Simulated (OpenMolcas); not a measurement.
# Rn⁵⁺: CASSCF and CASPT2 terms and fine-structure levels, part 3 of 3

Which level of Rn⁵⁺ lies lowest, and where do the others fall? The reference wave functions come first, then spin-orbit coupling, then second-order correlation under several settings.

OpenMolcas 26.06; ANO-RCC, DKH2, active space 3 electrons in 8 orbitals (6s 6p 7s 7p), orbitals: per spin and parity.

### 10 CASPT2: IPEA 0.25, sigma2 regulariser 0.3 (closed shells correlated: 5d)

File a.inp:

```
>>> COPY JOB001 $Project.JobIph
&CASPT2
Multistate=1 1
Frozen=15 19
IPEA=0.25
Sig2=0.3
MaxIter=60
WThr=0.0 0.3 0.05
PrWF=0.5
NoMix
>>> COPY JOB002 $Project.JobIph
&CASPT2
Multistate=11 1 2 3 4 5 6 7 8 9 10 11
Frozen=15 19
IPEA=0.25
Sig2=0.3
MaxIter=60
WThr=0.0 0.3 0.05
PrWF=0.5
NoMix
>>> COPY JOB003 $Project.JobIph
&CASPT2
Multistate=3 1 2 3
Frozen=15 19
IPEA=0.25
Sig2=0.3
MaxIter=60
WThr=0.0 0.3 0.05
PrWF=0.5
NoMix
>>> COPY JOB004 $Project.JobIph
&CASPT2
Multistate=9 1 2 3 4 5 6 7 8 9
Frozen=15 19
IPEA=0.25
Sig2=0.3
MaxIter=60
WThr=0.0 0.3 0.05
PrWF=0.5
NoMix
```

The log of the run:

```text
Orbital specifications:
      -----------------------

      Symmetry species                           1   2
                                                ag  au
      Frozen orbitals                           15  19
      Inactive orbitals                          5   0
      Active orbitals                            2   6
      Secondary orbitals                        70  47
      Deleted orbitals                           0   0
      Number of basis functions                 92  72
Type of calculation                        SS-CASPT2
      Fock operator                              state-specific
      IPEA shift                                 0.25
      Real shift                                 0.00
      Imaginary shift                            0.00
      Sigma^2 regularizer                        0.30
      The input orbitals will be transformed to quasi-canonical
Reference energy:      -23526.5918381778
      E2 (Non-variational):      -0.4878031154
      Shift correction:           0.0000000021
      E2 (Variational):          -0.4878031133
      Total energy:          -23527.0796412911
      Residual norm:              0.0000002625
      Reference weight:           0.92983
      Contributions to the CASPT2 correlation energy
      Active & Virtual Only:         -0.0143379940
      One Inactive Excited:          -0.1584832857
      Two Inactive Excited:          -0.3149818357
::    CASPT2 Root  1     Total energy: -23527.07964129
Orbital specifications:
      -----------------------

      Symmetry species                           1   2
                                                ag  au
      Frozen orbitals                           15  19
      Inactive orbitals                          5   0
      Active orbitals                            2   6
      Secondary orbitals                        70  47
      Deleted orbitals                           0   0
      Number of basis functions                 92  72
Type of calculation                        MS-CASPT2
      Fock operator                              state-specific
      IPEA shift                                 0.25
      Real shift                                 0.00
      Imaginary shift                            0.00
      Sigma^2 regularizer                        0.30
      The input orbitals will be transformed to quasi-canonical
Reference energy:      -23527.8582397089
      E2 (Non-variational):      -0.4852216633
      Shift correction:           0.0000000052
      E2 (Variational):          -0.4852216581
      Total energy:          -23528.3434613669
      Residual norm:              0.0000003435
      Reference weight:           0.93652
      Contributions to the CASPT2 correlation energy
      Active & Virtual Only:         -0.0236460528
      One Inactive Excited:          -0.1479232545
      Two Inactive Excited:          -0.3136523560
Reference energy:      -23527.8582397040
      E2 (Non-variational):      -0.4852216929
      Shift correction:           0.0000000052
      E2 (Variational):          -0.4852216877
      Total energy:          -23528.3434613917
      Residual norm:              0.0000003435
      Reference weight:           0.93652
      Contributions to the CASPT2 correlation energy
      Active & Virtual Only:         -0.0236460473
      One Inactive Excited:          -0.1479232897
      Two Inactive Excited:          -0.3136523560
::    CASPT2 Root  1     Total energy: -23528.34346137
::    CASPT2 Root  2     Total energy: -23528.34346139
::    CASPT2 Root  3     Total energy: -23528.34346139
::    CASPT2 Root  4     Total energy: -23527.26297352
::    CASPT2 Root  5     Total energy: -23527.26297355
::    CASPT2 Root  6     Total energy: -23527.26297338
::    CASPT2 Root  7     Total energy: -23527.07014300
::    CASPT2 Root  8     Total energy: -23527.06830240
::    CASPT2 Root  9     Total energy: -23527.06869415
::    CASPT2 Root 10     Total energy: -23527.06801994
::    CASPT2 Root 11     Total energy: -23527.06650494
::    MS-CASPT2 Root  1     Total energy: -23528.34362971
::    MS-CASPT2 Root  2     Total energy: -23528.34362971
::    MS-CASPT2 Root  3     Total energy: -23528.34362968
::    MS-CASPT2 Root  4     Total energy: -23527.26280523
::    MS-CASPT2 Root  5     Total energy: -23527.26280520
::    MS-CASPT2 Root  6     Total energy: -23527.26280506
::    MS-CASPT2 Root  7     Total energy: -23527.07038652
::    MS-CASPT2 Root  8     Total energy: -23527.06873663
::    MS-CASPT2 Root  9     Total energy: -23527.06846282
::    MS-CASPT2 Root 10     Total energy: -23527.06775611
::    MS-CASPT2 Root 11     Total energy: -23527.06632236
Orbital specifications:
      -----------------------

      Symmetry species                           1   2
                                                ag  au
      Frozen orbitals                           15  19
      Inactive orbitals                          5   0
      Active orbitals                            2   6
      Secondary orbitals                        70  47
      Deleted orbitals                           0   0
      Number of basis functions                 92  72
Type of calculation                        MS-CASPT2
      Fock operator                              state-specific
      IPEA shift                                 0.25
      Real shift                                 0.00
      Imaginary shift                            0.00
      Sigma^2 regularizer                        0.30
      The input orbitals will be transformed to quasi-canonical
Reference energy:      -23527.3519374419
      E2 (Non-variational):      -0.4394653272
      Shift correction:           0.0000000040
      E2 (Variational):          -0.4394653233
      Total energy:          -23527.7914027651
      Residual norm:              0.0000009156
      Reference weight:           0.94512
      Contributions to the CASPT2 correlation energy
      Active & Virtual Only:         -0.0093310609
      One Inactive Excited:          -0.1161957846
      Two Inactive Excited:          -0.3139384817
Reference energy:      -23527.3519374419
      E2 (Non-variational):      -0.4394647967
      Shift correction:           0.0000000040
      E2 (Variational):          -0.4394647928
      Total energy:          -23527.7914022346
      Residual norm:              0.0000009156
      Reference weight:           0.94512
      Contributions to the CASPT2 correlation energy
      Active & Virtual Only:         -0.0093306155
      One Inactive Excited:          -0.1161956992
      Two Inactive Excited:          -0.3139384820
::    CASPT2 Root  1     Total energy: -23527.79140277
::    CASPT2 Root  2     Total energy: -23527.79140223
::    CASPT2 Root  3     Total energy: -23527.79140903
::    MS-CASPT2 Root  1     Total energy: -23527.79140903
::    MS-CASPT2 Root  2     Total energy: -23527.79140277
::    MS-CASPT2 Root  3     Total energy: -23527.79140223
Orbital specifications:
      -----------------------

      Symmetry species                           1   2
                                                ag  au
      Frozen orbitals                           15  19
      Inactive orbitals                          5   0
      Active orbitals                            2   6
      Secondary orbitals                        70  47
      Deleted orbitals                           0   0
      Number of basis functions                 92  72
Type of calculation                        MS-CASPT2
      Fock operator                              state-specific
      IPEA shift                                 0.25
      Real shift                                 0.00
      Imaginary shift                            0.00
      Sigma^2 regularizer                        0.30
      The input orbitals will be transformed to quasi-canonical
Reference energy:      -23527.1932998660
      E2 (Non-variational):      -0.5087211719
      Shift correction:          -0.0068103884
      E2 (Variational):          -0.5155315603
      Total energy:          -23527.7088314263
      Residual norm:              0.0000008880
      Reference weight:           0.90290
      Contributions to the CASPT2 correlation energy
      Active & Virtual Only:         -0.0510177582
      One Inactive Excited:          -0.1437646231
      Two Inactive Excited:          -0.3139387907
Reference energy:      -23527.1932998644
      E2 (Non-variational):      -0.5080815687
      Shift correction:          -0.0071467566
      E2 (Variational):          -0.5152283253
      Total energy:          -23527.7085281897
      Residual norm:              0.0000009028
      Reference weight:           0.90466
      Contributions to the CASPT2 correlation energy
      Active & Virtual Only:         -0.0504727173
      One Inactive Excited:          -0.1436624586
      Two Inactive Excited:          -0.3139463928
::    CASPT2 Root  1     Total energy: -23527.70883143
::    CASPT2 Root  2     Total energy: -23527.70852819
::    CASPT2 Root  3     Total energy: -23527.70852906
::    CASPT2 Root  4     Total energy: -23527.70872376
::    CASPT2 Root  5     Total energy: -23527.70856204
::    CASPT2 Root  6     Total energy: -23527.60721656
::    CASPT2 Root  7     Total energy: -23527.60958686
::    CASPT2 Root  8     Total energy: -23527.60958663
::    CASPT2 Root  9     Total energy: -23527.60958616
::    MS-CASPT2 Root  1     Total energy: -23527.70884493
::    MS-CASPT2 Root  2     Total energy: -23527.70872365
::    MS-CASPT2 Root  3     Total energy: -23527.70856204
::    MS-CASPT2 Root  4     Total energy: -23527.70852906
::    MS-CASPT2 Root  5     Total energy: -23527.70852819
::    MS-CASPT2 Root  6     Total energy: -23527.60958686
::    MS-CASPT2 Root  7     Total energy: -23527.60958663
::    MS-CASPT2 Root  8     Total energy: -23527.60958616
::    MS-CASPT2 Root  9     Total energy: -23527.60720316
```

This run took 45 s in all on 1 thread, shared host.

SS-CASPT2: lowest energy less the reference's lowest, -0.4852 hartree; reference weights 0.844 to 0.945, a spread that points to intruder states, a small active space or orbitals unfit for some roots. These are the single-state energies of the run (the lines without MS-).

Levels with spin-orbit coupling, from the RASSI matrix with the averaged CASPT2 term energies on its diagonal:

| Configuration | Term | J | E (eV) | Leading % | Second |
| --- | --- | --- | --- | --- | --- |
| 6s2 6p | 2P* | 1/2 | 0.0000 | 100 |  |
| 6s2 6p | 2P* | 3/2 | 4.810 | 100 |  |
| 6s 6p2 | 4P | 1/2 | 13.777 | 79 | 16 2S |
| 6s 6p2 | 4P | 3/2 | 16.912 | 95 | 4 2D |
| 6s 6p2 | 4P | 5/2 | 18.008 | 58 | 42 2D |
| 6s 6p2 | 2D | 3/2 | 19.550 | 80 | 18 2P |
| 6s 6p2 | 2P | 1/2 | 20.425 | 76 | 13 4P |
| 6s 6p2 | 2D | 5/2 | 22.557 | 58 | 42 4P |
| 6s 6p2 | 2P | 3/2 | 25.421 | 81 | 16 2D |
| 6s 6p2 | 2S | 1/2 | 25.766 | 74 | 19 2P |

### 11 Levels by method

A. CASSCF
B. SS-CASPT2, IPEA 0.25, imaginary shift 0.1 (closed shells correlated: 5d)
C. SS-CASPT2, IPEA 0.25, sigma2 regulariser 0.3 (closed shells correlated: 5d)

Energies in eV above each method's lowest level.

```csv
level,A,B,C
6s2 6p 2P* 1/2,0.0000,0.0000,0.0000
6s2 6p 2P* 3/2,4.8123,4.810,4.810
6s 6p2 4P 1/2,12.8637,13.777,13.777
6s 6p2 4P 3/2,15.7489,16.900,16.912
6s 6p2 4P 5/2,17.4274,17.892,18.008
6s 6p2 2D 3/2,20.5097,19.337,19.550
6s 6p2 2P 1/2,21.7383,20.425,20.425
6s 6p2 2D 5/2,22.7165,22.406,22.557
6s 6p2 2S 1/2,26.4245,25.766,25.766
6s 6p2 2P 3/2,27.1527,25.380,25.421
```

### 12 Outcome

This closing draws on all 3 parts.

| quantity | value |
| --- | --- |
| method | SS-CASPT2, IPEA 0.25, imaginary shift 0.1 (closed shells correlated: 5d) |
| lowest level | 6s2 6p 2P* 1/2, 100 % of that term, g = 0.666 |
| ground level listed by NIST | 2P°1/2 |
| first excited level | 6s2 6p 2P* 3/2 at 4.810 eV |
| lowest level of another term | 6s 6p2 4P 1/2 at 13.777 eV |
| spin-orbit lowering of the lowest level | 3.2655 eV |
| strongest of the lines computed, by gA, at CASSCF energies | 6s 6p2 2P 3/2 → 6s2 6p 2P* 3/2, 55.5 nm, A = 2.89e+10 s⁻¹ |

What each method costs and misses:

```
                                              method  time of its own steps  time with the reference  mean absolute difference from method B (cm-1)
                                           A. CASSCF                   75 s                     75 s                                           6300
   B. SS-CASPT2, IPEA 0.25, imaginary shift 0.1, +5d                   43 s                    2 min                                              0
C. SS-CASPT2, IPEA 0.25, sigma2 regulariser 0.3, +5d                   45 s                    2 min                                            430
```

Times are of one thread on a shared host.

The multiplet 2P* is regular. Second-order correlation (method B) scales the levels of the lowest configuration above 5000 cm⁻¹ by 1.00. Only the configurations of the active space and the roots asked for are present. Not all states of the active space went into the spin-orbit step. CASPT2 does not keep the components of a term degenerate, and the means are used. Reference weights range from 0.83 to 0.95, which points to intruder states or a small active space for some roots. No d shell is active. Spin-orbit splittings of 6p shells come out too small at this level. Levels of other configurations are missing from the list.
